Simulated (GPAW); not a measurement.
Crystal: KAlO3.

```
CELL_PARAMETERS angstrom
3.86701 0.00000 0.00000
0.00000 3.86701 0.00000
0.00000 0.00000 3.86701
ATOMIC_POSITIONS crystal
K 0.00000 0.00000 0.00000
Al 0.50000 0.50000 0.50000
O 0.00000 0.50000 0.50000
O 0.50000 0.00000 0.50000
O 0.50000 0.50000 0.00000
```

The cell comes from a database or a generator and needn't be the stable form of this composition.

Base run:

* Program: GPAW 26.7.0
* Functional: PBEsol
* Potentials or basis: PAW data sets generated in the run's folder for this functional
* Cutoff: 800 eV
* Basis: pw
* k mesh: 7 × 7 × 7
* Occupations: fermi-dirac, width 0.05 eV
* Spin: no spin polarisation

Its results: pressure -5.2 GPa.

**Question.** The run is repeated on the same cell with these changes: functional from PBEsol to LDA; potentials or basis from PAW data sets generated in the run's folder for this functional to the program's PAW data sets (release 1.2.1) made for this functional. What comes out?

**Answer.** Pressure -10.1 GPa.

Wall times with 5 atoms in the input: PBEsol band structure, 2.1 min; LDA band structure, 2.2 min. They ran on one thread of Intel Xeon at 2.7 GHz. This isn't a like-for-like benchmark. The hosts were shared with other jobs, which can slow a run.
